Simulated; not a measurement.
# W2N3: what a guessed cell relaxes into

Aim: relax a trial structure of W2N3 and see where it ends.

Method: DFT PBE, scalar-relativistic, plane waves, PAW.

1 further run of the same task is left out (set aside as unsound or not needed).

## Step 1: The starting structure

It takes space group P4mm (No. 99, tetragonal). The conventional cell has a = 3.433 Å, b = 3.433 Å, c = 5.056 Å, α = 90.00°, β = 90.00°, γ = 90.00°. W (site symmetry 4mm) is surrounded by 5 N at 2.20 to 2.27 Å. W (site symmetry 4mm) is surrounded by 8 N at 2.28 to 2.43 Å. Around N (site symmetry 2mm) lie 4 W at 2.20 to 2.28 Å and 2 N at 2.22 Å. N (site symmetry 4mm) has 4 N at 2.22 Å and 5 W at 2.27 to 2.43 Å as nearest neighbours.

As a file:

```cif
data_structure
_symmetry_space_group_name_H-M 'P4mm'
_symmetry_Int_Tables_number 99
_cell_length_a 3.4330
_cell_length_b 3.4330
_cell_length_c 5.0563
_cell_angle_alpha 90.000
_cell_angle_beta 90.000
_cell_angle_gamma 90.000
_cell_volume 59.59
loop_
_atom_site_label
_atom_site_type_symbol
_atom_site_symmetry_multiplicity
_atom_site_Wyckoff_symbol
_atom_site_fract_x
_atom_site_fract_y
_atom_site_fract_z
_atom_site_occupancy
W1 W 1 a 0.00000 0.00000 0.72113 1
W2 W 1 b 0.50000 0.50000 0.28981 1
N1 N 2 c 0.50000 0.00000 0.99346 1
N2 N 1 a 0.00000 0.00000 0.27214 1
```

The cell is invented: species swapped into a database cell of Cu3Te2 (P4mm, No. 99), with N on the Cu sites and W on the Te sites. Its size is a rough estimate.

## Step 2: A first look at the guess

Input file input.yaml:

```yaml
crystal:
  lattice:
    - [3.43295541, 0.0, 0.0]
    - [0.0, 3.43295541, 0.0]
    - [0.0, 0.0, 5.05632738]
  atoms:
    - { symbol: W, position: [0.0, 0.0, 0.72112864] }
    - { symbol: W, position: [0.5, 0.5, 0.28981033] }
    - { symbol: "N", position: [0.5, 0.0, 0.99346125] }
    - { symbol: "N", position: [0.0, 0.5, 0.99346125] }
    - { symbol: "N", position: [0.0, 0.0, 0.27213845] }
basis:
  ecutwfc: 420
kpoints:
  mp_grid: { grid: [6, 6, 4] }
hamiltonian:
  xc: pbe
scf:
  occupations: { method: gaussian, width: 0.1 }
  lower_state_search: "off"
output:
  forces: true
  stress: true
  eigenvalues: true
```

Started as:

```bash
$ dft run input.yaml --threads 1 --pin off --max-ram 2560MiB --backend cpu --events-out ev --progress --plain --runs-dir out
```

Log, cut to the lines that bear on the results:

```text
[...]
SCF converged after 7 iterations
Free energy (F): -21915.754391 eV
[...]
E sigma→0 (E₀):  -21915.745699 eV
Entropy (-TS):   -0.017384 eV (-3.477 meV/atom)
Fermi energy:    15.098754 eV
[...]
--- Forces (eV/Å), atoms counted from 1 ---
  atom   1  W      0.00000000     0.00000000     2.53578087
  atom   2  W      0.00000000     0.00000000    -5.01907406
  atom   3  N      0.00000000     0.00000000    -2.01142429
  atom   4  N     -0.00000000     0.00000000    -2.01142429
  atom   5  N      0.00000000     0.00000000     6.50608783
[...]
--- Stress (GPa, compression-positive) ---
      -27.666549       0.000000      -0.000000
        0.000000     -27.666549       0.000000
       -0.000000       0.000000     -36.897299
  P = ⅓ Tr σ = -30.7435 GPa (-307.435 kbar)
--- Band table (eV; the first three rows and the last of 30) ---
  k-point 0: bands = ["-60.2053", "-59.6533", "-24.3611", "-24.3611", "-24.1645", "-23.7715", "-23.7712", "-23.7712", "-2.3189", "1.7790", "2.5783", "8.8663", "9.1925", "9.1925", "10.2592", "12.3411", "12.3411", "13.1492", "13.4807", "13.8247", "14.1126", "14.1126", "14.8326", "15.2765", [...]
[...]
```

It took 2.6 s on 1 thread of Intel Xeon 6975P-C (Granite Rapids), shared host; peak memory 0.37 GiB.

The probe gives pressure -30.7 GPa, largest force 6.51 eV/Å, gap on this mesh none (metal). A cheap, loose relaxation comes first.

## Step 3: Rough relaxation on the coarse mesh

input.yaml: that of step 2 with these lines changed.

```diff
@@ -24 +24,6 @@
   eigenvalues: true
+relax:
+  adjacent_minimum: "off"
+  f_tol: 0.04
+  max_steps: 70
+  cell: { stress_tol: 0.4 }
```

Started as:

```bash
$ dft run input.yaml --threads 1 --pin off --max-ram 2560MiB --backend cpu --events-out ev --progress --plain --runs-dir out
```

Log:

```text
Warning: RAYON_NUM_THREADS=1 ignored (pool sized by the plan → 1); use --threads N
Engine: dft, x86_64-unknown-linux-gnu
Pseudopotentials: kind: paw
Pseudopotential: W, paw, valence charge 14, recommended cutoff 420 eV (normal), W.paw
Pseudopotential: N, paw, valence charge 5, recommended cutoff 420 eV (normal), N.paw
Functional definition: PBE
  parameter kappa = 0.804
  parameter beta = 0.06672455060314922
  exchange = pbe_x(kappa = kappa, mu = beta*pi^2/3)
  correlation = pbe_c(beta = beta)
Crystal: 5 atoms, lattice volume = 59.590 Å³
Basis set: ecut = 420 eV, 1165 PW (Γ), exchange–correlation on 48×48×72 points (8 copies of the dense FFT grid, shifted against one another)
Bands: 27, of which v1, the nominal top of the filled ones, is band 22 counted from 1 (21 counted from 0)
Symmetry: 8 space group operations
Space group: P4mm (ITA 99), of the structure as read, at distance tolerance 3.9e-5 Å
k-points: 30 of 144 (time reversal used)
Non-local potential: W, projectors of the file, l = 0: 3, l = 1: 2, l = 2: 2, l = 3: 1
Non-local potential: N, projectors of the file, l = 0: 2, l = 1: 2, l = 2: 1
PAW form: soft (Blöchl's): semilocal exchange-correlation on the pseudo side does not see the compensation charge
PAW one-centre angular grid: W, 590 points (default); XC on 64 Gauss nodes
PAW one-centre angular grid: N, 110 points (default); XC on 64 Gauss nodes
Initial density: superposition of atomic densities (neutral atoms: chi_scale 0, normalization atom), corrected by the library's trained network
Initial wavefunctions: pseudopotential atomic-orbital guess
Functional: x = pbe(κ = 0.804, μ = 0.2195149727645171), c = pbe(β = 0.06672455060314922)
SCF iter   1: F=—  HF=-21915.766475 eV  |F-HF|=—  |Δ(HF+E_count)|=         —  Δρ=1.44e-2  dr2=1.43e-1  ethr=1.77e-3  ⟨swp⟩=4.9  Hψ=3428  notcnv=0
preconditioner: auto → Kerker (q_TF=auto, 2.584 Å⁻¹)  [metal: Δε(μ)=0.050 eV  Ē_g=7.639 eV  σ=0.100 eV  W_gap=0.27  n_scr=16 (ndim 8)  ℏωp=25.0 eV  f_vac=0.000  D(μ)=3.43/eV (n_scr^D=36)]
SCF iter   2: F=—  HF=-21915.755545 eV  |F-HF|=—  |Δ(HF+E_count)|=   1.09e-2  Δρ=6.62e-3  dr2=2.84e-2  ethr=3.33e-4  ⟨swp⟩=1.0  Hψ=1052  notcnv=0
SCF iter   3: F=—  HF=-21915.754339 eV  |F-HF|=—  |Δ(HF+E_count)|=   1.21e-3  Δρ=1.36e-3  dr2=1.05e-3  ethr=6.59e-5  ⟨swp⟩=2.3  Hψ=1032  notcnv=0
SCF iter   4: F=—  HF=-21915.754376 eV  |F-HF|=—  |Δ(HF+E_count)|=   3.70e-5  Δρ=2.74e-4  dr2=5.08e-5  ethr=2.44e-6  ⟨swp⟩=2.2  Hψ=1114  notcnv=0
SCF iter   5: F=—  HF=-21915.754391 eV  |F-HF|=—  |Δ(HF+E_count)|=   1.57e-5  Δρ=8.58e-5  dr2=6.51e-6  ethr=1.18e-7  ⟨swp⟩=2.1  Hψ=1111  notcnv=0
SCF iter   6: F=—  HF=-21915.754391 eV  |F-HF|=—  |Δ(HF+E_count)|=   1.91e-7  Δρ=1.91e-5  dr2=3.39e-7  ethr=1.51e-8  ⟨swp⟩=2.1  Hψ=1050  notcnv=0
SCF iter   7: F=-21915.754391 eV  HF=-21915.754391 eV  |F-HF|=3.30e-9  |Δ(HF+E_count)|=   2.20e-8  Δρ=4.26e-6  dr2=1.45e-8  ethr=2.33e-10  ⟨swp⟩=7.6  Hψ=3236  notcnv=0
SCF 1 converged in 7 iterations: F = -21915.754391 eV  dr2 = 1.45e-8
relax step   1: F+E_penalty+E_count = -21915.75439140 eV  Δ(F+E_penalty+E_count) = +0.000e0 eV  max|allowed force component| = 6.506e0 eV/Å  Δτ_max = 0.0000 Å  P = -30.743 GPa  Ω = 59.590 Å³  (7 SCF iters, dr2 threshold 1.00e-7 eV, accepted)
Crystal: 5 atoms, lattice volume = 56.102 Å³
Basis set: ecut = 420 eV, 1105 PW (Γ), exchange–correlation on 48×48×72 points (8 copies of the dense FFT grid, shifted against one another)
Initial density: handed on by an earlier stage of this run
Initial wavefunctions: those handed on with the density
SCF iter   1: F=—  HF=-21918.819004 eV  |F-HF|=—  |Δ(HF+E_count)|=         —  Δρ=5.46e-2  dr2=2.17e0  ethr=3.10e-3  ⟨swp⟩=8.0  Hψ=3937  notcnv=0
preconditioner: auto → Kerker (q_TF=auto, 2.610 Å⁻¹)  [metal: Δε(μ)=0.043 eV  Ē_g=8.688 eV  σ=0.100 eV  W_gap=0.23  n_scr=16 (ndim 8)  ℏωp=25.8 eV  f_vac=0.000  D(μ)=5.11/eV (n_scr^D=58)]
SCF iter   2: F=—  HF=-21918.523089 eV  |F-HF|=—  |Δ(HF+E_count)|=   2.96e-1  Δρ=2.06e-2  dr2=3.40e-1  ethr=3.10e-3  ⟨swp⟩=2.0  Hψ=1168  notcnv=0  defer=20
SCF iter   3: F=—  HF=-21918.470131 eV  |F-HF|=—  |Δ(HF+E_count)|=   5.30e-2  Δρ=5.30e-3  dr2=1.93e-2  ethr=7.92e-4  ⟨swp⟩=2.1  Hψ=1187  notcnv=0  defer=23
SCF iter   4: F=—  HF=-21918.466105 eV  |F-HF|=—  |Δ(HF+E_count)|=   4.03e-3  Δρ=9.00e-4  dr2=8.35e-4  ethr=4.50e-5  ⟨swp⟩=2.1  Hψ=1088  notcnv=0  defer=23
SCF iter   5: F=—  HF=-21918.466021 eV  |F-HF|=—  |Δ(HF+E_count)|=   8.47e-5  Δρ=2.89e-4  dr2=5.50e-5  ethr=1.94e-6  ⟨swp⟩=2.2  Hψ=1147  notcnv=0  defer=23
SCF iter   6: F=—  HF=-21918.466074 eV  |F-HF|=—  |Δ(HF+E_count)|=   5.31e-5  Δρ=6.32e-5  dr2=2.78e-6  ethr=1.28e-7  ⟨swp⟩=2.1  Hψ=1119  notcnv=0  defer=23
SCF iter   7: F=-21918.466074 eV  HF=-21918.466074 eV  |F-HF|=3.66e-8  |Δ(HF+E_count)|=   1.52e-7  Δρ=1.47e-5  dr2=1.44e-7  ethr=1.16e-9  ⟨swp⟩=8.9  Hψ=3835  notcnv=0
SCF 2 converged in 7 iterations: F = -21918.466074 eV  dr2 = 1.44e-7
relax step   2: F+E_penalty+E_count = -21918.46607394 eV  Δ(F+E_penalty+E_count) = -2.712e0 eV  max|allowed force component| = 5.527e0 eV/Å  Δτ_max = 0.1950 Å  P = -16.702 GPa  Ω = 56.102 Å³  energy of the carried Pulay correction = +1.018e-2 eV  (7 SCF iters, dr2 threshold 5.00e-7 eV, accepted)
Crystal: 5 atoms, lattice volume = 54.760 Å³
Basis set: ecut = 420 eV, 1073 PW (Γ), exchange–correlation on 48×48×72 points (8 copies of the dense FFT grid, shifted against one another)
iter 1 solved again at ethr=1.58e-3 eV; its pass at ethr=3.10e-3 eV (dr2=6.81e-1 eV) is discarded
SCF iter   1: F=—  HF=-21919.968603 eV  |F-HF|=—  |Δ(HF+E_count)|=         —  Δρ=3.67e-2  dr2=6.94e-1  ethr=1.58e-3  ⟨swp⟩=1.0  Hψ=4581  notcnv=0
preconditioner: auto → Kerker (q_TF=auto, 2.621 Å⁻¹)  [metal: Δε(μ)=0.045 eV  Ē_g=9.181 eV  σ=0.100 eV  W_gap=0.25  n_scr=16 (ndim 8)  ℏωp=26.1 eV  f_vac=0.000  D(μ)=3.73/eV (n_scr^D=36)]
SCF iter   2: F=—  HF=-21919.862123 eV  |F-HF|=—  |Δ(HF+E_count)|=   1.06e-1  Δρ=1.62e-2  dr2=1.35e-1  ethr=1.58e-3  ⟨swp⟩=2.2  Hψ=1195  notcnv=0
SCF iter   3: F=—  HF=-21919.836430 eV  |F-HF|=—  |Δ(HF+E_count)|=   2.57e-2  Δρ=3.90e-3  dr2=9.95e-3  ethr=3.14e-4  ⟨swp⟩=2.1  Hψ=1120  notcnv=0
SCF iter   4: F=—  HF=-21919.834692 eV  |F-HF|=—  |Δ(HF+E_count)|=   1.74e-3  Δρ=9.24e-4  dr2=4.75e-4  ethr=2.31e-5  ⟨swp⟩=2.0  Hψ=1191  notcnv=0
SCF iter   5: F=—  HF=-21919.834776 eV  |F-HF|=—  |Δ(HF+E_count)|=   8.34e-5  Δρ=2.18e-4  dr2=4.51e-5  ethr=1.10e-6  ⟨swp⟩=2.0  Hψ=1125  notcnv=0
SCF iter   6: F=—  HF=-21919.834774 eV  |F-HF|=—  |Δ(HF+E_count)|=   2.13e-6  Δρ=5.22e-5  dr2=2.87e-6  ethr=1.05e-7  ⟨swp⟩=2.1  Hψ=1081  notcnv=0
SCF iter   7: F=-21919.834774 eV  HF=-21919.834774 eV  |F-HF|=3.28e-8  |Δ(HF+E_count)|=   9.66e-8  Δρ=1.68e-5  dr2=1.63e-7  ethr=1.16e-9  ⟨swp⟩=7.4  Hψ=3750  notcnv=0
SCF 3 converged in 7 iterations: F = -21919.834774 eV  dr2 = 1.63e-7
relax step   3: F+E_penalty+E_count = -21919.83477360 eV  Δ(F+E_penalty+E_count) = -1.369e0 eV  max|allowed force component| = 2.181e0 eV/Å  Δτ_max = 0.1950 Å  P = -0.531 GPa  Ω = 54.760 Å³  energy of the carried Pulay correction = +1.426e-2 eV  (7 SCF iters, dr2 threshold 5.00e-7 eV, accepted)
[... 12 lines left out ...]
relax step   4: F+E_penalty+E_count = -21920.05665784 eV  Δ(F+E_penalty+E_count) = -2.219e-1 eV  max|allowed force component| = 1.595e0 eV/Å  Δτ_max = 0.1951 Å  P = +3.404 GPa  Ω = 57.662 Å³  energy of the carried Pulay correction = +5.551e-3 eV  (7 SCF iters, dr2 threshold 5.00e-7 eV, accepted)
[... 11 lines left out ...]
relax step   5: F+E_penalty+E_count = -21920.12876193 eV  Δ(F+E_penalty+E_count) = -7.210e-2 eV  max|allowed force component| = 2.779e-1 eV/Å  Δτ_max = 0.0554 Å  P = +0.991 GPa  Ω = 57.325 Å³  energy of the carried Pulay correction = +6.540e-3 eV  (6 SCF iters, dr2 threshold 5.00e-7 eV, accepted)
[... 12 lines left out ...]
relax step   6: F+E_penalty+E_count = -21920.13048938 eV  Δ(F+E_penalty+E_count) = -1.727e-3 eV  max|allowed force component| = 2.437e-1 eV/Å  Δτ_max = 0.0162 Å  P = -0.131 GPa  Ω = 57.486 Å³  energy of the carried Pulay correction = +6.067e-3 eV  (6 SCF iters, dr2 threshold 5.00e-7 eV, accepted)
[... 12 lines left out ...]
relax step   7: F+E_penalty+E_count = -21920.13165078 eV  Δ(F+E_penalty+E_count) = -1.161e-3 eV  max|allowed force component| = 2.335e-2 eV/Å  Δτ_max = 0.0085 Å  P = +0.102 GPa  Ω = 57.523 Å³  energy of the carried Pulay correction = +5.958e-3 eV  (6 SCF iters, dr2 threshold 5.00e-7 eV, accepted)
Initial wavefunctions: pseudopotential atomic-orbital guess (no wavefunctions were taken with the density)
iter 1 solved again at ethr=1.09e-7 eV; its pass at ethr=3.10e-3 eV (dr2=4.67e-5 eV) is discarded
SCF iter   1: F=—  HF=-21920.127053 eV  |F-HF|=—  |Δ(HF+E_count)|=         —  Δρ=2.18e-4  dr2=3.59e-6  ethr=1.09e-7  ⟨swp⟩=3.3  Hψ=5470  notcnv=0
preconditioner: auto → Kerker (q_TF=auto, 2.599 Å⁻¹)  [metal: Δε(μ)=0.060 eV  Ē_g=9.103 eV  σ=0.100 eV  W_gap=0.32  n_scr=20 (ndim 8)  ℏωp=25.4 eV  f_vac=0.000  D(μ)=2.47/eV (n_scr^D=20)]
SCF iter   2: F=—  HF=-21920.127055 eV  |F-HF|=—  |Δ(HF+E_count)|=   1.63e-6  Δρ=1.13e-4  dr2=7.98e-7  ethr=8.34e-9  ⟨swp⟩=2.2  Hψ=1158  notcnv=0
SCF iter   3: F=—  HF=-21920.127057 eV  |F-HF|=—  |Δ(HF+E_count)|=   2.70e-6  Δρ=1.39e-5  dr2=1.74e-8  ethr=1.86e-9  ⟨swp⟩=2.0  Hψ=1200  notcnv=0
iter 4 did not close the SCF: its close was put off for the readings that it lacked (scf_convergence_deferred on its scf_iter line)
SCF iter   4: F=-21920.127057 eV  HF=-21920.127057 eV  |F-HF|=2.80e-10  |Δ(HF+E_count)|=   4.14e-8  Δρ=1.12e-6  dr2=7.71e-10  ethr=4.05e-11  ⟨swp⟩=2.0  Hψ=1198  notcnv=0
iter 5 did not close the SCF: its close was put off for the readings that it lacked (scf_convergence_deferred on its scf_iter line)
SCF iter   5: F=-21920.127057 eV  HF=-21920.127057 eV  |F-HF|=5.09e-11  |Δ(HF+E_count)|=    0.00e0  Δρ=3.65e-7  dr2=1.26e-10  ethr=1.79e-12  ⟨swp⟩=2.1  Hψ=1064  notcnv=0
SCF iter   6: F=-21920.127057 eV  HF=-21920.127057 eV  |F-HF|=3.64e-12  |Δ(HF+E_count)|=  1.82e-11  Δρ=1.07e-7  dr2=1.00e-11  ethr=1.00e-12  ⟨swp⟩=2.0  Hψ=2132  notcnv=0
SCF 8 converged in 6 iterations: F = -21920.127057 eV  dr2 = 1.00e-11
relax step   8: F+E_penalty+E_count = -21920.12705728 eV  Δ(F+E_penalty+E_count) = +4.593e-3 eV  max|allowed force component| = 2.419e-2 eV/Å  Δτ_max = 0.0000 Å  P = +0.003 GPa  Ω = 57.523 Å³  stress off target by 1.52e-1 GPa  SCF on the basis re-selected at this cell (its energy is not comparable with the rows above)  (6 SCF iters)
basis re-selected at this cell: Δ(F+E_penalty+E_count) = +4.593e-3 eV, ΔP = -0.098 GPa vs the last step (what re-selecting the basis moved, of the pressure what is left beyond the Pulay correction that the steps carried, after the strain that the cell walked since its last selection, with what the two solves' SCF thresholds leave and, on support functions, any second-order correction that the steps lacked; it is no measure of the basis error at this ecutwfc). This SCF's stress stands 1.52e-1 GPa from its target on what of the cell is left free (relax.cell.stress_tol is 4.00e-1 GPa) and its largest allowed force component is 2.42e-2 eV/Å (relax.f_tol is 4.00e-2 eV/Å): within both
SCF converged after 6 iterations
Free energy (F): -21920.127057 eV
Harris-Foulkes:  -21920.127057 eV  (|F-HF|=3.64e-12)
Internal energy: -21920.114707 eV  (E = F + TS)
E sigma→0 (E₀):  -21920.120882 eV
Entropy (-TS):   -0.012350 eV (-2.470 meV/atom)
Fermi energy:    16.592747 eV
--- Per-component energies (eV) ---
  E_band       = -263.748959
  E_kinetic    = 1290.070532
  E_local      = -2299.872177  (includes V_loc(G=0)·N_el)
  E_nonlocal   = 139.485858
  E_hartree    = 807.988947
  E_xc         = -711.167194
  E_vxc        = -702.842040  (∫ρ·V_xc dr)
  E_paw        = -17506.282669  (= ΣΔE_a)
  E_vpaw       = -306.569132  (= ΣTr[D̂ρ^β])
  E_aug_tail   = 0.000170  (compensation charges beyond the density's cutoff)
  E_ewald      = -3640.338174
  E_smearing   = -0.012350  (= −TS)
  E_closure    = 0.000000  (closes the sum)
  Σ components = -21920.127057   (vs F -21920.127057, Δ=0.00e0)
--- Forces (eV/Å), atoms counted from 1 ---
  atom   1  W      0.00000000     0.00000000    -0.02418538
  atom   2  W     -0.00000000     0.00000000    -0.00995277
  atom   3  N      0.00000000     0.00000000     0.00771748
  atom   4  N     -0.00000000    -0.00000000     0.00771748
  atom   5  N     -0.00000000     0.00000000     0.01870500
  max |Σ_I F_I| component: 1.80e-6 eV/Å
--- Stress (GPa, compression-positive) ---
        0.080972      -0.000000       0.000000
       -0.000000       0.080972      -0.000000
        0.000000       0.000000      -0.151869
  P = ⅓ Tr σ = 0.0034 GPa (0.034 kbar)
--- Band table (eV; the first three rows and the last of 30) ---
  k-point 0: bands = ["-59.0497", "-58.7523", "-23.3506", "-23.3506", "-23.3491", "-23.0022", "-22.9875", "-22.9875", "-1.7214", "1.4377", "1.9046", "8.3789", "8.5870", "8.5870", "9.5885", "12.5089", "12.8771", "12.8771", "13.2154", "13.2154", "15.4547", "15.7663", "17.0588", "17.1536", "17.3101", "19.9192", "19.9192"]
  k-point 1: bands = ["-59.0496", "-58.7523", "-23.3486", "-23.3486", "-23.3331", "-23.0211", "-22.9896", "-22.9896", "-1.5057", "1.4495", "1.6364", "8.1862", "8.6000", "8.6000", "9.4669", "12.0473", "12.0473", "12.6346", "14.2840", "14.2840", "15.3213", "15.5701", "16.8945", "17.8608", "18.0465", "20.0956", "20.0956"]
  k-point 2: bands = ["-59.0496", "-58.7524", "-23.3466", "-23.3466", "-23.3148", "-23.0423", "-22.9917", "-22.9917", "-1.2431", "1.3149", "1.4614", "8.0541", "8.6146", "8.6146", "9.3514", "11.6778", "11.6778", "12.5858", "14.9356", "14.9356", "15.1610", "15.7208", "16.6958", "18.5775", "19.8669", "20.1721", "20.2766"]
  k-point 29: bands = ["-59.0435", "-58.7462", "-23.4663", "-23.4663", "-23.2654", "-23.1069", "-23.1069", "-23.0316", "0.7732", "0.7732", "1.8138", "7.2255", "7.9020", "10.6129", "10.6129", "12.2750", "12.2750", "12.7312", "13.1983", "13.4561", "14.8573", "16.9745", "17.5077", "17.5077", "18.0071", "19.4601", "19.4601"]
--- Relaxed structure (7 steps of the walk, 7 accepted, 1 SCFs on fresh bases) ---
  F+E_penalty+E_count = -21920.12705728 eV   max|allowed force component| = 2.419e-2 eV/Å   (the final SCF, on the basis selected at the relaxed cell)
  cell:  # Å, volume = 57.5229 Å³
    - [3.435537910222968, 5.07815632630029e-34, -1.4388109591184154e-33]
    - [5.07815632630029e-34, 3.435537910222968, 0.0]
    - [-2.1191942155853705e-33, 0.0, 4.873616465729694]
  atoms:
    - { symbol: W, position: [1.559613978614571e-33, 4.118046071574423e-83, 0.7555290745435574] }
    - { symbol: W, position: [0.5, 0.5, 0.2056023576760012] }
    - { symbol: N, position: [0.5, 1.0691058840368783e-50, 0.9683611327722793] }
    - { symbol: N, position: [1.4474115341099257e-33, 0.5, 0.9683611327722793] }
    - { symbol: N, position: [-3.04068624607589e-33, 2.470827642944654e-83, 0.3721462222358826] }
```

Run time: 23 s. Hardware: 1 thread of Intel Xeon 6975P-C (Granite Rapids), shared host; peak memory 0.42 GiB.

Step by step:

| step | energy from step 1 (eV/cell) | largest force component (eV/Å) | pressure (GPa) | volume (Å³) |
| --- | --- | --- | --- | --- |
| 1 | 0.0000 | 6.5061 | -30.74 | 59.59 |
| 2 | -2.7117 | 5.5266 | -16.70 | 56.10 |
| 3 | -4.0804 | 2.1809 | -0.53 | 54.76 |
| 4 | -4.3023 | 1.5954 | 3.40 | 57.66 |
| 5 | -4.3744 | 0.2779 | 0.99 | 57.32 |
| 6 | -4.3761 | 0.2437 | -0.13 | 57.49 |
| 7 | -4.3773 | 0.0233 | 0.10 | 57.52 |
| 8 | -4.3727 | 0.0242 | 0.00 | 57.52 |

Step 1 is the start. Step 8 repeats the geometry before it on a plane-wave basis chosen anew for that cell, so its energy need not be comparable with the rows above.

|  | before | after | change |
| --- | --- | --- | --- |
| a (Å) | 3.433 | 3.436 | +0.1 % |
| b (Å) | 3.433 | 3.436 | +0.1 % |
| c (Å) | 5.056 | 4.874 | -3.6 % |
| volume (Å³/atom) | 11.92 | 11.50 | -3.5 % |
| shortest distance (Å) | 2.201 | 1.868 | -15.1 % |
| space group (0.01 Å) | P4mm | P4mm | same |

Forces and stress were held to the start's 8 operations: a distortion of lower symmetry was not tested.

(Part 1 of 2 ends here.)
